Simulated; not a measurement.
**C₃H₄BF: a few dozen steps of dynamics**

What does C₃H₄BF do in its first 100 fs with a Langevin thermostat, with the temperature set to 500 K?

Computed with an electronic-structure code, Gaussian basis. Level: revPBE/def2-SVP with D3(BJ) dispersion.

### 1 Structure used throughout

An earlier PBE0-D4 in a triple-zeta def2 set relaxation fixed the geometry.

9 atoms, charge 0, spin multiplicity 1.

Atoms are counted from 1 here; the program's logs count them from 0.

Bond lengths: B1–C2 1.529 Å, B1–H6 1.195 Å, B1–H7 1.193 Å, C2–F3 1.396 Å, C2–C4 1.498 Å, C2–C5 1.498 Å, C4–C5 1.282 Å, C4–H8 1.076 Å, C5–H9 1.076 Å. Angles: C2–B1–H6 117.8°, C2–B1–H7 121.4°, H6–B1–H7 120.8°, B1–C2–F3 115.6°, B1–C2–C4 123.8°, B1–C2–C5 123.8°, F3–C2–C4 113.7°, F3–C2–C5 113.7°, C4–C2–C5 50.7°, C2–C4–C5 64.7°, C2–C4–H8 142.7°, C5–C4–H8 152.4°, C2–C5–C4 64.7°, C2–C5–H9 142.7°, C4–C5–H9 152.4°.

### 2 The run

in.yaml

```yaml
crystal:
  periodic: [false, false, false]
  atoms:
    - {symbol: B, position_ang: [0.314901, 0.700338, -1.247595]}
    - {symbol: C, position_ang: [0.422674, -0.147170, 0.020899]}
    - {symbol: F, position_ang: [1.679924, -0.699517, 0.273105]}
    - {symbol: C, position_ang: [-0.710339, -0.947104, 0.586639]}
    - {symbol: C, position_ang: [-0.386547, 0.096099, 1.257695]}
    - {symbol: H, position_ang: [-0.743398, 1.193492, -1.500957]}
    - {symbol: H, position_ang: [1.253733, 0.867514, -1.965122]}
    - {symbol: H, position_ang: [-1.274067, -1.852580, 0.444361]}
    - {symbol: H, position_ang: [-0.468383, 0.742628, 2.113974]}
basis:
  gaussian: {orbitals: def2-SVP}
magnetization: {spin_polarized: true, initial_magnetization: 0}
hamiltonian: {xc: {name: revPBE}, dispersion: d3bj}
md: {timestep: 2 fs, n_steps: 50, ensemble: nvt_langevin, temperature: 500, initial_velocities: maxwell_boltzmann, friction: 0.01, seed: 359}
```

Started as:

```console
$ dft run in.yaml --threads 2 --pin off --events-out ev --progress --plain --max-ram 4352MiB
```

What it wrote:

```text
Functional definition: revPBE
  name "revPBE"
  cite "Zhang & Yang, Phys. Rev. Lett. 80, 890 (1998) doi:10.1103/PhysRevLett.80.890"
  cite "Perdew, Burke & Ernzerhof, Phys. Rev. Lett. 77, 3865 (1996) doi:10.1103/PhysRevLett.77.3865"
  parameter kappa = 1.245
  parameter beta = 0.06672455060314922
  exchange = pbe_x(kappa = kappa, mu = beta*pi^2/3)
  correlation = pbe_c(beta = beta)
1008 factors; their error is unknown
mean field evaluation 1: about -6553.9754 eV, gradient 3.0e1 eV
mean field evaluation 2: about -6550.8122 eV, gradient 4.0e1 eV
mean field evaluation 4: about -6559.1512 eV, gradient 2.2e0 eV
mean field evaluation 8: about -6559.1668 eV, gradient 2.3e-2 eV
mean field evaluation 16: about -6559.1090 eV, gradient 1.3e-4 eV
mean field -6559.10897085 eV, -241.0428087550 hartree, gradient 1.7e-5 eV, S^2 0.000000; 0 other end points of the search recorded, 0 dependent functions left out
the calculation of the forces begins
reference -6559.10900967 eV, -241.0428101816 hartree; 18, 18 occupied and 72, 72 virtual orbitals, 1008 factors
md step     0: t =     0.00 fs  T =   444.4 K  F+E_penalty+E_count = -6559.51239679 eV  E_kin = 0.517040 eV  (32 SCF iters)
these checks for a lower state are left out or cut short: starts, cluster_reference, orbital_swaps, neighbouring_geometries, increment
1008 factors; their error is unknown
mean field -6559.01792812 eV, -241.0394629964 hartree, gradient 1.2e-5 eV, S^2 0.000000; 0 other end points of the search recorded, 0 dependent functions left out
the calculation of the forces begins
reference -6559.01796686 eV, -241.0394644202 hartree; 18, 18 occupied and 72, 72 virtual orbitals, 1008 factors
md step     1: t =     2.00 fs  T =   382.1 K  F+E_penalty+E_count = -6559.42116430 eV  E_kin = 0.444526 eV  (33 SCF iters, 5 dispersion substeps)
these checks for a lower state are left out or cut short: starts, cluster_reference, orbital_swaps, neighbouring_geometries, increment
1008 factors; their error is unknown
mean field evaluation 32: about -6559.0559 eV, gradient 1.3e-5 eV
mean field -6559.05586032 eV, -241.0408569791 hartree, gradient 1.3e-5 eV, S^2 0.000000; 0 other end points of the search recorded, 0 dependent functions left out
the calculation of the forces begins
reference -6559.05589969 eV, -241.0408584260 hartree; 18, 18 occupied and 72, 72 virtual orbitals, 1008 factors
md step     2: t =     4.00 fs  T =   322.7 K  F+E_penalty+E_count = -6559.45570290 eV  E_kin = 0.375357 eV  (34 SCF iters, 5 dispersion substeps)
[... from here on, the SCF cycles and remarks between the steps are left out ...]
md step     3: t =     6.00 fs  T =   232.6 K  F+E_penalty+E_count = -6559.30187729 eV  E_kin = 0.270557 eV  (34 SCF iters, 5 dispersion substeps)
md step     4: t =     8.00 fs  T =   183.6 K  F+E_penalty+E_count = -6559.28463161 eV  E_kin = 0.213540 eV  (34 SCF iters, 5 dispersion substeps)
md step     5: t =    10.00 fs  T =   224.4 K  F+E_penalty+E_count = -6559.28531047 eV  E_kin = 0.261009 eV  (34 SCF iters, 5 dispersion substeps)
md step     6: t =    12.00 fs  T =   290.8 K  F+E_penalty+E_count = -6559.26973045 eV  E_kin = 0.338342 eV  (33 SCF iters, 5 dispersion substeps)
md step     7: t =    14.00 fs  T =   310.7 K  F+E_penalty+E_count = -6559.28066217 eV  E_kin = 0.361435 eV  (33 SCF iters, 5 dispersion substeps)
md step     8: t =    16.00 fs  T =   223.4 K  F+E_penalty+E_count = -6559.13756815 eV  E_kin = 0.259941 eV  (32 SCF iters, 5 dispersion substeps)
md step     9: t =    18.00 fs  T =   278.5 K  F+E_penalty+E_count = -6559.23195737 eV  E_kin = 0.323949 eV  (34 SCF iters, 5 dispersion substeps)
md step    10: t =    20.00 fs  T =   213.9 K  F+E_penalty+E_count = -6559.09670665 eV  E_kin = 0.248846 eV  (34 SCF iters, 5 dispersion substeps)
md step    11: t =    22.00 fs  T =   190.2 K  F+E_penalty+E_count = -6559.09228084 eV  E_kin = 0.221323 eV  (34 SCF iters, 5 dispersion substeps)
md step    12: t =    24.00 fs  T =   210.1 K  F+E_penalty+E_count = -6559.09241549 eV  E_kin = 0.244463 eV  (33 SCF iters, 5 dispersion substeps)
md step    13: t =    26.00 fs  T =   215.1 K  F+E_penalty+E_count = -6559.05623185 eV  E_kin = 0.250237 eV  (34 SCF iters, 5 dispersion substeps)
md step    14: t =    28.00 fs  T =   266.0 K  F+E_penalty+E_count = -6559.14691521 eV  E_kin = 0.309414 eV  (33 SCF iters, 5 dispersion substeps)
md step    15: t =    30.00 fs  T =   204.0 K  F+E_penalty+E_count = -6559.04491279 eV  E_kin = 0.237314 eV  (34 SCF iters, 5 dispersion substeps)
md step    16: t =    32.00 fs  T =   284.4 K  F+E_penalty+E_count = -6559.18032231 eV  E_kin = 0.330825 eV  (35 SCF iters, 5 dispersion substeps)
md step    17: t =    34.00 fs  T =   255.2 K  F+E_penalty+E_count = -6559.09127887 eV  E_kin = 0.296834 eV  (33 SCF iters, 5 dispersion substeps)
md step    18: t =    36.00 fs  T =   280.4 K  F+E_penalty+E_count = -6559.11165672 eV  E_kin = 0.326166 eV  (34 SCF iters, 5 dispersion substeps)
md step    19: t =    38.00 fs  T =   370.2 K  F+E_penalty+E_count = -6559.28953942 eV  E_kin = 0.430682 eV  (33 SCF iters, 5 dispersion substeps)
md step    20: t =    40.00 fs  T =   311.2 K  F+E_penalty+E_count = -6559.19244777 eV  E_kin = 0.362029 eV  (34 SCF iters, 5 dispersion substeps)
md step    21: t =    42.00 fs  T =   360.7 K  F+E_penalty+E_count = -6559.35780553 eV  E_kin = 0.419635 eV  (33 SCF iters, 5 dispersion substeps)
md step    22: t =    44.00 fs  T =   326.3 K  F+E_penalty+E_count = -6559.29657787 eV  E_kin = 0.379621 eV  (33 SCF iters, 5 dispersion substeps)
md step    23: t =    46.00 fs  T =   323.6 K  F+E_penalty+E_count = -6559.27349623 eV  E_kin = 0.376422 eV  (34 SCF iters, 5 dispersion substeps)
md step    24: t =    48.00 fs  T =   360.3 K  F+E_penalty+E_count = -6559.30054674 eV  E_kin = 0.419141 eV  (32 SCF iters, 5 dispersion substeps)
md step    25: t =    50.00 fs  T =   314.4 K  F+E_penalty+E_count = -6559.27615979 eV  E_kin = 0.365791 eV  (34 SCF iters, 5 dispersion substeps)
md step    26: t =    52.00 fs  T =   327.2 K  F+E_penalty+E_count = -6559.28872056 eV  E_kin = 0.380587 eV  (34 SCF iters, 5 dispersion substeps)
md step    27: t =    54.00 fs  T =   257.6 K  F+E_penalty+E_count = -6559.16443407 eV  E_kin = 0.299708 eV  (33 SCF iters, 5 dispersion substeps)
md step    28: t =    56.00 fs  T =   330.3 K  F+E_penalty+E_count = -6559.34593896 eV  E_kin = 0.384249 eV  (33 SCF iters, 5 dispersion substeps)
md step    29: t =    58.00 fs  T =   354.6 K  F+E_penalty+E_count = -6559.33448843 eV  E_kin = 0.412485 eV  (33 SCF iters, 5 dispersion substeps)
md step    30: t =    60.00 fs  T =   364.3 K  F+E_penalty+E_count = -6559.31290032 eV  E_kin = 0.423775 eV  (34 SCF iters, 5 dispersion substeps)
md step    31: t =    62.00 fs  T =   348.5 K  F+E_penalty+E_count = -6559.35787436 eV  E_kin = 0.405403 eV  (34 SCF iters, 5 dispersion substeps)
md step    32: t =    64.00 fs  T =   310.6 K  F+E_penalty+E_count = -6559.35268163 eV  E_kin = 0.361381 eV  (34 SCF iters, 5 dispersion substeps)
md step    33: t =    66.00 fs  T =   264.1 K  F+E_penalty+E_count = -6559.31857724 eV  E_kin = 0.307187 eV  (33 SCF iters, 5 dispersion substeps)
md step    34: t =    68.00 fs  T =   248.1 K  F+E_penalty+E_count = -6559.24554079 eV  E_kin = 0.288680 eV  (34 SCF iters, 5 dispersion substeps)
md step    35: t =    70.00 fs  T =   289.0 K  F+E_penalty+E_count = -6559.27697734 eV  E_kin = 0.336183 eV  (35 SCF iters, 5 dispersion substeps)
md step    36: t =    72.00 fs  T =   220.7 K  F+E_penalty+E_count = -6559.17327652 eV  E_kin = 0.256691 eV  (34 SCF iters, 5 dispersion substeps)
md step    37: t =    74.00 fs  T =   206.0 K  F+E_penalty+E_count = -6559.13231281 eV  E_kin = 0.239698 eV  (34 SCF iters, 5 dispersion substeps)
md step    38: t =    76.00 fs  T =   269.5 K  F+E_penalty+E_count = -6559.23361574 eV  E_kin = 0.313577 eV  (34 SCF iters, 5 dispersion substeps)
md step    39: t =    78.00 fs  T =   284.3 K  F+E_penalty+E_count = -6559.24594504 eV  E_kin = 0.330786 eV  (34 SCF iters, 5 dispersion substeps)
md step    40: t =    80.00 fs  T =   304.5 K  F+E_penalty+E_count = -6559.24661686 eV  E_kin = 0.354186 eV  (33 SCF iters, 5 dispersion substeps)
md step    41: t =    82.00 fs  T =   322.0 K  F+E_penalty+E_count = -6559.28243649 eV  E_kin = 0.374603 eV  (33 SCF iters, 5 dispersion substeps)
md step    42: t =    84.00 fs  T =   316.5 K  F+E_penalty+E_count = -6559.26064696 eV  E_kin = 0.368238 eV  (34 SCF iters, 5 dispersion substeps)
md step    43: t =    86.00 fs  T =   353.4 K  F+E_penalty+E_count = -6559.24627089 eV  E_kin = 0.411112 eV  (34 SCF iters, 5 dispersion substeps)
md step    44: t =    88.00 fs  T =   392.8 K  F+E_penalty+E_count = -6559.28977300 eV  E_kin = 0.456994 eV  (33 SCF iters, 5 dispersion substeps)
md step    45: t =    90.00 fs  T =   451.3 K  F+E_penalty+E_count = -6559.26148962 eV  E_kin = 0.524994 eV  (32 SCF iters, 5 dispersion substeps)
md step    46: t =    92.00 fs  T =   490.7 K  F+E_penalty+E_count = -6559.26116484 eV  E_kin = 0.570896 eV  (33 SCF iters, 5 dispersion substeps)
md step    47: t =    94.00 fs  T =   560.4 K  F+E_penalty+E_count = -6559.30232500 eV  E_kin = 0.651991 eV  (33 SCF iters, 5 dispersion substeps)
md step    48: t =    96.00 fs  T =   606.5 K  F+E_penalty+E_count = -6559.30499792 eV  E_kin = 0.705570 eV  (33 SCF iters, 5 dispersion substeps)
md step    49: t =    98.00 fs  T =   640.1 K  F+E_penalty+E_count = -6559.31206479 eV  E_kin = 0.744657 eV  (33 SCF iters, 5 dispersion substeps)
these checks for a lower state are left out or cut short: starts, cluster_reference, orbital_swaps, neighbouring_geometries, increment
1008 factors; their error is unknown
mean field -6558.86166426 eV, -241.0337204055 hartree, gradient 1.7e-5 eV, S^2 0.000000; 0 other end points of the search recorded, 0 dependent functions left out
the calculation of the forces begins
reference -6558.86170408 eV, -241.0337218687 hartree; 18, 18 occupied and 72, 72 virtual orbitals, 1008 factors
1008 factors; their error is unknown
mean field evaluation 416: about -6558.6790 eV, gradient 6.7e0 eV
mean field -6558.86166426 eV, -241.0337204055 hartree, gradient 3.0e-5 eV, S^2 0.000000; 1 other end points of the search recorded, 0 dependent functions left out
the calculation of the forces begins
reference -6558.86170408 eV, -241.0337218687 hartree; 18, 18 occupied and 72, 72 virtual orbitals, 1008 factors
md step    50: t =   100.00 fs  T =   638.8 K  F+E_penalty+E_count = -6559.25936307 eV  E_kin = 0.743127 eV  (34 SCF iters, 5 dispersion substeps)
Total energy: -6559.25940288 eV, -241.0483370302 hartree
Atom 0 at     0.344806     0.641788    -1.323413 Å, force     0.043854     0.629248    -1.701853 eV/Å
Atom 1 at     0.517081    -0.009267     0.076603 Å, force    -0.363228     1.534229    -1.473708 eV/Å
Atom 2 at     1.802566    -0.376933     0.333600 Å, force     1.501125    -0.709907     0.431255 eV/Å
Atom 3 at    -0.547860    -0.792528     0.724122 Å, force    -0.049899     0.577456     1.256899 eV/Å
Atom 4 at    -0.271066     0.389349     1.290521 Å, force    -0.891181    -2.811553    -1.409527 eV/Å
Atom 5 at    -0.753620     0.896948    -1.914455 Å, force     0.688475    -0.257777     0.928640 eV/Å
Atom 6 at     1.346707     0.914842    -2.051041 Å, force    -0.604710    -0.246317     0.694990 eV/Å
Atom 7 at    -0.941007    -1.816099     0.656021 Å, force    -0.200168     0.213118     0.258234 eV/Å
Atom 8 at    -0.354718     1.028263     2.129001 Å, force    -0.124268     1.071502     1.015070 eV/Å
Dipole moment:    -0.341741    -0.064816     0.263741 e Å
```

It took 90 s on 2 threads of Intel Xeon at 2.60GHz, shared host.

### 3 Frames and traces

Every 4 steps, with energies from the start:

```csv
time (fs),T (K),potential (meV),B1–H7 (Å)
0.0,444,0.0,1.193
8.0,184,227.8,1.284
16.0,223,374.8,1.162
24.0,210,420.0,1.242
32.0,284,332.1,1.261
40.0,311,319.9,1.161
48.0,360,211.9,1.282
56.0,330,166.5,1.198
64.0,311,159.7,1.221
72.0,221,339.1,1.281
80.0,304,265.8,1.159
88.0,393,222.6,1.266
96.0,607,207.4,1.261
```

Positions (Å) and forces (eV/Å) at 100.0 fs:

```xyz
9

B     0.345    0.642   -1.323    0.044    0.629   -1.702
C     0.517   -0.009    0.077   -0.363    1.534   -1.474
F     1.803   -0.377    0.334    1.501   -0.710    0.431
C    -0.548   -0.793    0.724   -0.050    0.577    1.257
C    -0.271    0.389    1.291   -0.891   -2.812   -1.410
H    -0.754    0.897   -1.914    0.688   -0.258    0.929
H     1.347    0.915   -2.051   -0.605   -0.246    0.695
H    -0.941   -1.816    0.656   -0.200    0.213    0.258
H    -0.355    1.028    2.129   -0.124    1.072    1.015
```

### 4 What came out

| quantity | value |
| --- | --- |
| length | 50 steps of 2.0 fs |
| temperature, first and last frame | 444, 639 K |
| temperature, second half | mean 364 K, from 206 to 640 K |
| swing of the potential | 467 meV |
| range of B1–H7 | 1.140 to 1.321 Å |

**Reading.** The temperature starts at 444 K and ranges from 184 to 640 K; in so small a system it swings widely. The first value differs from the one set because the log counts other degrees of freedom than the draw of velocities did. B1–H7 swings most, by 0.18 Å; no bond breaks. A run of 100 fs gives no averages.
